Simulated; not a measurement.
# ClFH₂OSi₂: one molecule under many settings

How do the results and run time of ClFH₂OSi₂ respond when the settings are drawn wide?

Computed with an electronic-structure code, Gaussian basis. Level: the settings change from run to run.

**1. The geometry**

The structure was relaxed beforehand with PBE0-D4 in a triple-zeta def2 set.

7 atoms, charge 0, spin multiplicity 1.

Atoms are counted from 1 here; the program's logs count them from 0.

Bond lengths: F1–Si2 1.613 Å, Si2–O3 1.639 Å, O3–Si4 1.641 Å, Si4–Cl5 2.045 Å, Si4–H6 1.477 Å, Si4–H7 1.476 Å. Angles: F1–Si2–O3 101.6°, Si2–O3–Si4 146.8°, O3–Si4–Cl5 109.7°, O3–Si4–H6 110.3°, O3–Si4–H7 108.1°, Cl5–Si4–H6 108.1°, Cl5–Si4–H7 108.1°, H6–Si4–H7 112.4°.

**2. BLYP/6-31G***

This run has unrestricted orbitals, D3(BJ) dispersion, the search for lower states set to full.

File in.yaml:

```yaml
crystal:
  periodic: [false, false, false]
  atoms:
    - {symbol: F, position_ang: [-1.752582, -1.312808, 1.224982]}
    - {symbol: Si, position_ang: [-0.301856, -1.180007, 1.918460]}
    - {symbol: O, position_ang: [0.482753, -0.207097, 0.857975]}
    - {symbol: Si, position_ang: [0.425455, 0.588335, -0.575811]}
    - {symbol: Cl, position_ang: [0.270689, -0.758669, -2.107177]}
    - {symbol: H, position_ang: [-0.755052, 1.474967, -0.622329]}
    - {symbol: H, position_ang: [1.691791, 1.327380, -0.741801]}
basis:
  gaussian: {orbitals: "6-31G*"}
magnetization: {spin_polarized: true, initial_magnetization: 0}
hamiltonian: {xc: {name: BLYP}, dispersion: d3bj}
scf: {lower_state_search: full}
output: {forces: true}
```

Launch:

```
$ dft run in.yaml --threads 2 --pin off --events-out ev --progress --plain --max-ram 4352MiB
```

What it wrote:

```text
Functional definition: BLYP
  name "BLYP"
  cite "Becke, Phys. Rev. A 38, 3098 (1988) doi:10.1103/PhysRevA.38.3098"
  cite "Lee, Yang & Parr, Phys. Rev. B 37, 785 (1988) doi:10.1103/PhysRevB.37.785"
  parameter beta = 0.0042
  parameter a = 0.04918
  parameter b = 0.132
  parameter c = 0.2533
  parameter d = 0.349
  exchange = b88_x(beta = beta)
  correlation = lyp_c(a = a, b = b, c = c, d = d)
982 factors; their error is unknown
mean field evaluation 1: about -33068.5191 eV, gradient 4.8e1 eV
mean field evaluation 2: about -33014.5970 eV, gradient 1.2e2 eV
mean field evaluation 4: about -33075.7879 eV, gradient 1.3e1 eV
mean field evaluation 8: about -33076.3600 eV, gradient 1.9e-1 eV
mean field evaluation 16: about -33076.2800 eV, gradient 7.1e-5 eV
mean field -33076.27997358 eV, -1215.5308691214 hartree, gradient 1.2e-5 eV, S^2 0.000000; 0 other end points of the search recorded, 0 dependent functions left out
the calculation of the forces begins
reference -33076.28031097 eV, -1215.5308815202 hartree; 32, 32 occupied and 59, 59 virtual orbitals, 982 factors
Total energy: -33076.70746193 eV, -1215.5465790285 hartree
Atom 0 at    -1.752582    -1.312808     1.224982 Å, force    -0.893154    -0.096893    -0.410833 eV/Å
Atom 1 at    -0.301856    -1.180007     1.918460 Å, force     0.261866    -0.649346     1.221654 eV/Å
Atom 2 at     0.482753    -0.207097     0.857975 Å, force     0.681467     0.240067     0.131854 eV/Å
Atom 3 at     0.425455     0.588335    -0.575811 Å, force     0.006210     0.737539    -0.263379 eV/Å
Atom 4 at     0.270689    -0.758669    -2.107177 Å, force    -0.062165    -0.495479    -0.610189 eV/Å
Atom 5 at    -0.755052     1.474967    -0.622329 Å, force    -0.157540     0.143274    -0.031267 eV/Å
Atom 6 at     1.691791     1.327380    -0.741801 Å, force     0.163317     0.120840    -0.037840 eV/Å
Dipole moment:     0.092793     0.244330     0.158655 e Å
```

It took 2.5 s on 2 threads of Arm Neoverse V2, shared host.

Largest force 1.408 eV/Å, dipole 1.47 D, ⟨S²⟩ 0.000.

**3. rPW86-PBE/x2c-TZVPPall**

This run has atoms shaken by 0.03 Å, a point charge of -1.00 e beside it, the search for lower states set to light.

File in.yaml:

```yaml
crystal:
  periodic: [false, false, false]
  atoms:
    - {symbol: F, position_ang: [-1.691677, -1.268769, 1.229225]}
    - {symbol: Si, position_ang: [-0.284337, -1.188556, 1.884843]}
    - {symbol: O, position_ang: [0.493805, -0.247686, 0.820630]}
    - {symbol: Si, position_ang: [0.407356, 0.569906, -0.625105]}
    - {symbol: Cl, position_ang: [0.325910, -0.758881, -2.151548]}
    - {symbol: H, position_ang: [-0.695072, 1.459684, -0.591064]}
    - {symbol: H, position_ang: [1.710510, 1.307101, -0.676964]}
basis:
  gaussian: {orbitals: x2c-TZVPPall, point_charges: [{charge: -1.00, position_ang: [6.091, 0.258, 0.636]}]}
hamiltonian: {xc: {name: rPW86-PBE}}
scf: {lower_state_search: light}
```

The command is unchanged.

What it wrote:

```text
Functional definition: rPW86-PBE
  name "rPW86-PBE"
  cite "Murray, Lee & Langreth, J. Chem. Theory Comput. 5, 2754 (2009) doi:10.1021/ct900365q"
  cite "Perdew, Burke & Ernzerhof, Phys. Rev. Lett. 77, 3865 (1996) doi:10.1103/PhysRevLett.77.3865"
  parent pbe
  exchange = rpw86_x
  correlation = pbe_c
1326 factors; their error is unknown
mean field evaluation 1: about -33183.4743 eV, gradient 7.8e1 eV
mean field evaluation 2: about -33113.9778 eV, gradient 1.9e2 eV
mean field evaluation 4: about -33192.0051 eV, gradient 2.4e1 eV
mean field evaluation 8: about -33192.8094 eV, gradient 1.2e-1 eV
mean field evaluation 16: about -33192.7811 eV, gradient 1.1e-4 eV
mean field -33192.78114097 eV, -1219.8122080553 hartree, gradient 5.7e-5 eV, S^2 0.000000; 0 other end points of the search recorded, 0 dependent functions left out
reference -33192.78124710 eV, -1219.8122119555 hartree; 32, 32 occupied and 184, 184 virtual orbitals, 1326 factors
Total energy: -33192.78124710 eV, -1219.8122119555 hartree
Relativity: scalar
```

Run time: 6 s. Hardware: 2 threads of Arm Neoverse V2, shared host.

**4. RPA/aug-cc-pVTZ**

Options: finite nuclei.

File in.yaml:

```yaml
crystal:
  periodic: [false, false, false]
  atoms:
    - {symbol: F, position_ang: [-1.752582, -1.312808, 1.224982]}
    - {symbol: Si, position_ang: [-0.301856, -1.180007, 1.918460]}
    - {symbol: O, position_ang: [0.482753, -0.207097, 0.857975]}
    - {symbol: Si, position_ang: [0.425455, 0.588335, -0.575811]}
    - {symbol: Cl, position_ang: [0.270689, -0.758669, -2.107177]}
    - {symbol: H, position_ang: [-0.755052, 1.474967, -0.622329]}
    - {symbol: H, position_ang: [1.691791, 1.327380, -0.741801]}
basis:
  gaussian: {orbitals: aug-cc-pVTZ, nuclear_model: gaussian}
hamiltonian: {xc: {name: HF}}
correlation: {method: rpa}
```

Same command.

What it wrote:

```text
Functional definition: HF
  name "HF"
  cite "Fock, Z. Phys. 61, 126 (1930) doi:10.1007/BF01340294"
  parent pbe
  exchange = exact_x
  correlation = 0
1669 factors; integrals over basis functions are off by at most 1.5e-3 eV
mean field evaluation 1: about -33006.9336 eV, gradient 4.7e1 eV
mean field evaluation 2: about -33007.1829 eV, gradient 4.7e1 eV
mean field evaluation 4: about -33011.2814 eV, gradient 3.2e0 eV
mean field evaluation 8: about -33011.3452 eV, gradient 3.3e-1 eV
mean field -33011.34573047 eV, -1213.1445797008 hartree, gradient 6.2e-6 eV, S^2 0.000000; 0 other end points of the search recorded, 0 dependent functions left out
17 core orbitals not correlated: weight in the atoms' cores, before any rotation towards them, 1.000 or more for the frozen orbitals, at most 0.000 for the correlated occupied ones
reference -33011.34573047 eV, -1213.1445797008 hartree; 15, 15 occupied and 256, 256 virtual orbitals, 1669 factors
Total energy: -33040.45694758 eV, -1214.2143971974 hartree
```

It took 13 s on 2 threads of Arm Neoverse V2, shared host; peak memory 0.97 GiB.

**5. wB97/aug-pcseg-2**

This run has density fitting with cc-pVTZ-jkfit, relativity set to scalar, the search for lower states set to off.

in.yaml, as its differences from that of step 4:

```diff
@@ -11,4 +11,5 @@
 basis:
-  gaussian: {orbitals: aug-cc-pVTZ, nuclear_model: gaussian}
-hamiltonian: {xc: {name: HF}}
-correlation: {method: rpa}
+  gaussian: {orbitals: aug-pcseg-2, fitting: {mean_field: cc-pVTZ-jkfit}}
+hamiltonian: {xc: {name: wB97}, pseudopotentials: {relativity: scalar}}
+scf: {lower_state_search: off}
+output: {forces: true}
```

Same command.

What it wrote (excerpt; [...] marks lines left out):

```text
Functional definition: wB97
  name "wB97"
  cite "Chai & Head-Gordon, J. Chem. Phys. 128, 084106 (2008) doi:10.1063/1.2834918"
  cite "Becke, J. Chem. Phys. 107, 8554 (1997) doi:10.1063/1.475007"
[...]
  # The coefficients of nought are those of the uniform gas.
[...]
      + integral(e_c_pw_opposite_spin*poly(b97_u_opposite, 1, cos1, cos2, cos3, cos4))
[...]
581 factors; integrals over basis functions are off by at most 9.4e-1 eV
581 factors; integrals over basis functions are off by at most 6.3e-2 eV
[...]
mean field -33149.50214348 eV, -1218.2217342332 hartree, gradient 3.8e-6 eV, S^2 0.000000; 0 other end points of the search recorded, 0 dependent functions left out
[...]
reference -33149.50212373 eV, -1218.2217335073 hartree; 32, 32 occupied and 256, 256 virtual orbitals, 581 factors
Total energy: -33149.50212373 eV, -1218.2217335073 hartree
Relativity: scalar
Atom 0 at    -1.752582    -1.312808     1.224982 Å, force    -0.184413     0.003695    -0.118244 eV/Å
Atom 1 at    -0.301856    -1.180007     1.918460 Å, force     0.201098    -0.019640     0.150185 eV/Å
Atom 2 at     0.482753    -0.207097     0.857975 Å, force    -0.029588    -0.029678    -0.003837 eV/Å
Atom 3 at     0.425455     0.588335    -0.575811 Å, force     0.027593     0.117927    -0.131478 eV/Å
Atom 4 at     0.270689    -0.758669    -2.107177 Å, force     0.005516     0.075093     0.107206 eV/Å
Atom 5 at    -0.755052     1.474967    -0.622329 Å, force     0.091101    -0.083104    -0.002546 eV/Å
Atom 6 at     1.691791     1.327380    -0.741801 Å, force    -0.111308    -0.064294    -0.001286 eV/Å
Dipole moment:     0.145750     0.241064     0.136583 e Å
Checks for a lower state left out: stability, starts, cluster_reference, orbital_swaps, neighbouring_geometries, increment
```

Run time: 9 s. Hardware: 2 threads of Arm Neoverse V2, shared host; peak memory 0.72 GiB.

Largest force 0.252 eV/Å, dipole 1.50 D.

**6. r2SCANh/6-31++G****

in.yaml, as its differences from that of step 5:

```diff
@@ -11,5 +11,4 @@
 basis:
-  gaussian: {orbitals: aug-pcseg-2, fitting: {mean_field: cc-pVTZ-jkfit}}
-hamiltonian: {xc: {name: wB97}, pseudopotentials: {relativity: scalar}}
-scf: {lower_state_search: off}
+  gaussian: {orbitals: "6-31++G**"}
+hamiltonian: {xc: {name: r2SCANh}}
 output: {forces: true}
```

Same command.

What it wrote (excerpt; [...] marks lines left out):

```text
Functional definition: r2SCANh
  name "r2SCANh"
  cite "Bursch, Neugebauer, Ehlert & Grimme, J. Chem. Phys. 156, 134105 (2022) doi:10.1063/5.0086040"
  cite "Furness, Kaplan, Ning, Perdew & Sun, J. Phys. Chem. Lett. 11, 8208 (2020) doi:10.1021/acs.jpclett.0c02405"
  cite "Furness, Kaplan, Ning, Perdew & Sun, J. Phys. Chem. Lett. 11, 9248 (2020) doi:10.1021/acs.jpclett.0c03077"
  parent r2scan
[...]
1001 factors; integrals over basis functions are off by at most 9.7e-4 eV
[...]
mean field -33072.83588848 eV, -1215.4043013282 hartree, gradient 7.6e-5 eV, S^2 0.000000; 0 other end points of the search recorded, 0 dependent functions left out
[...]
reference -33072.83591498 eV, -1215.4043023020 hartree; 32, 32 occupied and 87, 87 virtual orbitals, 1001 factors
Total energy: -33072.83591498 eV, -1215.4043023020 hartree
Atom 0 at    -1.752582    -1.312808     1.224982 Å, force    -0.619138    -0.035999    -0.329816 eV/Å
Atom 1 at    -0.301856    -1.180007     1.918460 Å, force     0.391710    -0.310194     0.755629 eV/Å
Atom 2 at     0.482753    -0.207097     0.857975 Å, force     0.208428     0.042018     0.063893 eV/Å
Atom 3 at     0.425455     0.588335    -0.575811 Å, force     0.053770     0.509071    -0.331389 eV/Å
Atom 4 at     0.270689    -0.758669    -2.107177 Å, force    -0.018667    -0.146474    -0.157593 eV/Å
Atom 5 at    -0.755052     1.474967    -0.622329 Å, force     0.019227    -0.032522     0.000578 eV/Å
Atom 6 at     1.691791     1.327380    -0.741801 Å, force    -0.035329    -0.025900    -0.001302 eV/Å
Dipole moment:     0.148561     0.266621     0.167531 e Å
```

Wall time 4.7 s (2 threads of Arm Neoverse V2, shared host).

Largest force 0.906 eV/Å, dipole 1.67 D.

**7. SPW92/aug-cc-pVDZ**

in.yaml, as its differences from that of step 6:

```diff
@@ -11,4 +11,3 @@
 basis:
-  gaussian: {orbitals: "6-31++G**"}
-hamiltonian: {xc: {name: r2SCANh}}
-output: {forces: true}
+  gaussian: {orbitals: aug-cc-pVDZ}
+hamiltonian: {xc: {name: SPW92}}
```

The command is unchanged.

What it wrote:

```text
Functional definition: SPW92
  name "SPW92"
  cite "Dirac, Proc. Camb. Phil. Soc. 26, 376 (1930) doi:10.1017/S0305004100016108"
  cite "Slater, Phys. Rev. 81, 385 (1951) doi:10.1103/PhysRev.81.385"
  cite "Perdew & Wang, Phys. Rev. B 45, 13244 (1992) doi:10.1103/PhysRevB.45.13244"
  exchange = slater_x
  correlation = pw_c
1458 factors; their error is unknown
mean field evaluation 1: about -32934.5616 eV, gradient 7.1e1 eV
mean field evaluation 2: about -32862.4389 eV, gradient 1.8e2 eV
mean field evaluation 4: about -32942.4408 eV, gradient 2.5e1 eV
mean field evaluation 8: about -32943.4834 eV, gradient 8.6e-2 eV
mean field evaluation 16: about -32943.4013 eV, gradient 2.9e-5 eV
mean field -32943.40132112 eV, -1210.6476687116 hartree, gradient 2.9e-5 eV, S^2 0.000000; 0 other end points of the search recorded, 0 dependent functions left out
reference -32943.40138988 eV, -1210.6476712388 hartree; 32, 32 occupied and 113, 113 virtual orbitals, 1458 factors
Total energy: -32943.40138988 eV, -1210.6476712388 hartree
```

Run time: 1.4 s. Hardware: 2 threads of Arm Neoverse V2, shared host.

**8. B3LYP/6-31G**

Set apart from the defaults: D4 dispersion.

in.yaml, as its differences from that of step 7:

```diff
@@ -11,3 +11,4 @@
 basis:
-  gaussian: {orbitals: aug-cc-pVDZ}
-hamiltonian: {xc: {name: SPW92}}
+  gaussian: {orbitals: 6-31G}
+hamiltonian: {xc: {name: B3LYP}, dispersion: d4}
+output: {forces: true}
```

Same command.

What it wrote (excerpt; [...] marks lines left out):

```text
Functional definition: B3LYP
  name "B3LYP"
  cite "Stephens, Devlin, Chabalowski & Frisch, J. Phys. Chem. 98, 11623 (1994) doi:10.1021/j100096a001"
  cite "Becke, Phys. Rev. A 38, 3098 (1988) doi:10.1103/PhysRevA.38.3098"
  cite "Lee, Yang & Parr, Phys. Rev. B 37, 785 (1988) doi:10.1103/PhysRevB.37.785"
  cite "Vosko, Wilk & Nusair, Can. J. Phys. 58, 1200 (1980) doi:10.1139/p80-159"
[...]
635 factors; integrals over basis functions are off by at most 1.6e-4 eV
[...]
mean field -33074.18568782 eV, -1215.4539055393 hartree, gradient 7.3e-5 eV, S^2 0.000000; 0 other end points of the search recorded, 0 dependent functions left out
[...]
reference -33074.18594393 eV, -1215.4539149511 hartree; 32, 32 occupied and 29, 29 virtual orbitals, 635 factors
Total energy: -33074.52688473 eV, -1215.4664442942 hartree
Atom 0 at    -1.752582    -1.312808     1.224982 Å, force    -2.964939    -0.142522    -1.621901 eV/Å
Atom 1 at    -0.301856    -1.180007     1.918460 Å, force     2.197477    -1.264266     3.450652 eV/Å
Atom 2 at     0.482753    -0.207097     0.857975 Å, force     0.599029     0.087228     0.330903 eV/Å
Atom 3 at     0.425455     0.588335    -0.575811 Å, force     0.404007     2.686317    -0.147865 eV/Å
Atom 4 at     0.270689    -0.758669    -2.107177 Å, force    -0.203446    -1.692067    -1.938379 eV/Å
Atom 5 at    -0.755052     1.474967    -0.622329 Å, force    -0.270727     0.173292    -0.014887 eV/Å
Atom 6 at     1.691791     1.327380    -0.741801 Å, force     0.238599     0.152017    -0.058523 eV/Å
Dipole moment:     0.160918     0.375833     0.245793 e Å
```

Wall time 1.4 s (2 threads of Arm Neoverse V2, shared host).

Largest force 4.282 eV/Å, dipole 2.29 D.

**9. SPW92/aug-pcseg-2**

Set apart from the defaults: the search for lower states set to off.

in.yaml, as its differences from that of step 8:

```diff
@@ -11,4 +11,4 @@
 basis:
-  gaussian: {orbitals: 6-31G}
-hamiltonian: {xc: {name: B3LYP}, dispersion: d4}
-output: {forces: true}
+  gaussian: {orbitals: aug-pcseg-2}
+hamiltonian: {xc: {name: SPW92}}
+scf: {lower_state_search: off}
```

The command is unchanged.

What it wrote (excerpt; [...] marks lines left out):

```text
Functional definition: SPW92
  name "SPW92"
  cite "Dirac, Proc. Camb. Phil. Soc. 26, 376 (1930) doi:10.1017/S0305004100016108"
  cite "Slater, Phys. Rev. 81, 385 (1951) doi:10.1103/PhysRev.81.385"
  cite "Perdew & Wang, Phys. Rev. B 45, 13244 (1992) doi:10.1103/PhysRevB.45.13244"
[...]
1499 factors; their error is unknown
[...]
mean field -32947.70828209 eV, -1210.8059466082 hartree, gradient 6.1e-6 eV, S^2 0.000000; 0 other end points of the search recorded, 0 dependent functions left out
reference -32947.70834766 eV, -1210.8059490176 hartree; 32, 32 occupied and 256, 256 virtual orbitals, 1499 factors
Total energy: -32947.70834766 eV, -1210.8059490176 hartree
Checks for a lower state left out: stability, starts, cluster_reference, orbital_swaps, neighbouring_geometries, increment
```

Wall time 2 s (2 threads of Arm Neoverse V2, shared host).

**10. revPBE/def2-TZVP**

Options: high accuracy.

in.yaml, as its differences from that of step 9:

```diff
@@ -11,4 +11,4 @@
 basis:
-  gaussian: {orbitals: aug-pcseg-2}
-hamiltonian: {xc: {name: SPW92}}
-scf: {lower_state_search: off}
+  gaussian: {orbitals: def2-TZVP}
+hamiltonian: {xc: {name: revPBE}}
+accuracy: high
```

Same command.

What it wrote:

```text
Functional definition: revPBE
  name "revPBE"
  cite "Zhang & Yang, Phys. Rev. Lett. 80, 890 (1998) doi:10.1103/PhysRevLett.80.890"
  cite "Perdew, Burke & Ernzerhof, Phys. Rev. Lett. 77, 3865 (1996) doi:10.1103/PhysRevLett.77.3865"
  parameter kappa = 1.245
  parameter beta = 0.06672455060314922
  exchange = pbe_x(kappa = kappa, mu = beta*pi^2/3)
  correlation = pbe_c(beta = beta)
3121 factors; integrals over basis functions are off by at most 6.5e-9 eV
mean field evaluation 1: about -33066.4756 eV, gradient 7.2e1 eV
mean field evaluation 2: about -33006.6034 eV, gradient 1.8e2 eV
mean field evaluation 4: about -33073.9606 eV, gradient 2.3e1 eV
mean field evaluation 8: about -33074.6961 eV, gradient 5.1e-1 eV
mean field evaluation 16: about -33074.6967 eV, gradient 1.6e-4 eV
mean field -33074.69667639 eV, -1215.4726840226 hartree, gradient 2.2e-8 eV, S^2 0.000000; 0 other end points of the search recorded, 0 dependent functions left out
reference -33074.69668094 eV, -1215.4726841901 hartree; 32, 32 occupied and 153, 153 virtual orbitals, 3121 factors
Total energy: -33074.69668094 eV, -1215.4726841901 hartree
```

Run time: 9.5 s. Hardware: 2 threads of Arm Neoverse V2, shared host; peak memory 0.73 GiB.

**11. All runs side by side**

```
                 level  charge  multiplicity              geometry  functions  energy (eV)   time
           BLYP/6-31G*       0             1               relaxed         91   -33076.707  2.5 s
rPW86-PBE/x2c-TZVPPall       0             1  shaken, point charge        216   -33192.781    6 s
       RPA/aug-cc-pVTZ       0             1               relaxed        288   -33040.457   13 s
      wB97/aug-pcseg-2       0             1               relaxed        288   -33149.502    9 s
     r2SCANh/6-31++G**       0             1               relaxed        119   -33072.836  4.7 s
     SPW92/aug-cc-pVDZ       0             1               relaxed        145   -32943.401  1.4 s
           B3LYP/6-31G       0             1               relaxed         61   -33074.527  1.4 s
     SPW92/aug-pcseg-2       0             1               relaxed        288   -32947.708    2 s
      revPBE/def2-TZVP       0             1               relaxed        185   -33074.697  9.5 s
```

**12. Outcome**

| quantity | value |
| --- | --- |
| runs | 9 |
| quickest | B3LYP/6-31G, 1.4 s |
| slowest | RPA/aug-cc-pVTZ, 13 s |
| spread of total energies, same state and geometry | 206.1 eV |
| dipole, same state and geometry | 1.47 to 2.29 D |

Run time spans a factor of 9, from B3LYP/6-31G to RPA/aug-cc-pVTZ. The jobs differ in tasks and options as well as level. The totals spread over 206 eV; they can't be compared across methods or bases. Some of these runs are scalar-relativistic and others not, which shifts the totals of all-electron atoms past neon by eV; core potentials, where a basis has them, take the core out of the total altogether. At the PBE0-D4/def2-TZVP geometry and in the same state, runs without warnings or point charges leave forces up to 4.28 eV/Å (B3LYP/6-31G). At that geometry and state the dipole changes by 56 % between the lowest and highest value.
